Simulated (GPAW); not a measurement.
Write an ASE script for GPAW 26.7.0 that does the following.

```
Task                : band structure
Functional          : PBEsol
Potentials or basis : PAW data sets generated in the run's folder for this functional
Cutoff              : 600 eV
Basis               : pw
k mesh              : 7 × 7 × 7
Occupations         : fermi-dirac, width 0.05 eV
Spin                : no spin polarisation
Maxiter             : 150
Band path           : GXMGRX,MR
Band points         : 60
```

The system is TaTi3.

```xyz
4
Lattice="4.1331 0.0000 0.0000 0.0000 4.1331 0.0000 0.0000 0.0000 4.1331" Properties=species:S:1:pos:R:3 pbc="T T T"
Ta    0.0000    0.0000    0.0000
Ti    2.0665    2.0665    0.0000
Ti    2.0665    0.0000    2.0665
Ti    0.0000    2.0665    2.0665
```

The cell comes from a database or a generator and needn't be the stable form of this composition.

These files were run (other wordings do the same):

run.py

```python
from ase import Atoms
from ase.dft.bandgap import bandgap
from ase.io import write
from ase.units import GPa
from gpaw import GPAW, PW, setup_paths

setup_paths.insert(0, '.')

atoms = Atoms(['Ta', 'Ti', 'Ti', 'Ti'],
              cell=[[4.133054, 0.0, 0.0],
                    [0.0, 4.133054, 0.0],
                    [0.0, 0.0, 4.133054]],
              scaled_positions=[[0.0, 0.0, 0.0],
                                [0.5, 0.5, 0.0],
                                [0.5, 0.0, 0.5],
                                [0.0, 0.5, 0.5]],
              pbc=True)

calc = GPAW(mode=PW(600),
            xc='PBEsol',
            kpts={'size': (7, 7, 7), 'gamma': True},
            occupations={'name': 'fermi-dirac', 'width': 0.05},
            nbands=45,
            convergence={'density': 1e-05, 'energy': 1e-05},
            maxiter=150,
            txt='gpaw.txt')
atoms.calc = calc
energy = atoms.get_potential_energy()
forces = atoms.get_forces()
stress = atoms.get_stress()
calc.write('gs.gpw')
write('result.traj', atoms)
print(f'Energy: {energy:.6f} eV')
print('Forces (eV/A):')
print(forces.round(4))
print('Stress (GPa):', (stress / GPa).round(3))
print('Fermi level:', round(calc.get_fermi_level(), 4), 'eV')
print(f'Gap: {bandgap(calc)[0]:.4f} eV, direct: {bandgap(calc, direct=True)[0]:.4f} eV')

path = atoms.cell.bandpath('GXMGRX,MR', npoints=60, eps=1e-4)
bs_calc = calc.fixed_density(kpts=path, symmetry='off', nbands=65,
                             convergence={'bands': 'CBM+6.0', 'eigenstates': 1e-6}, txt='bands.txt')
bs = bs_calc.band_structure()
bs.write('bs.json')
print(f'Gap on the path: {bandgap(bs_calc)[0]:.4f} eV')
```

Potentials or basis: PAW data sets generated in the run's folder for this functional, pw.

Run with:

```sh
$ gpaw-setup -f PBEsol Ta Ti
$ OMP_NUM_THREADS=1 python run.py
```

Results of the run:

```yaml
Pressure: -5.1 GPa
Band_gap_along_the_path: none (metal or under the smearing width)
```

Caveat: spin-orbit coupling is left out, which moves the levels of the heavy elements.

It took 2.3 min on 1 thread of Intel(R) Xeon(R) Platinum 8375C CPU @ 2.90GHz (Ice Lake), with other jobs on the host, peak memory 0.42 GiB.
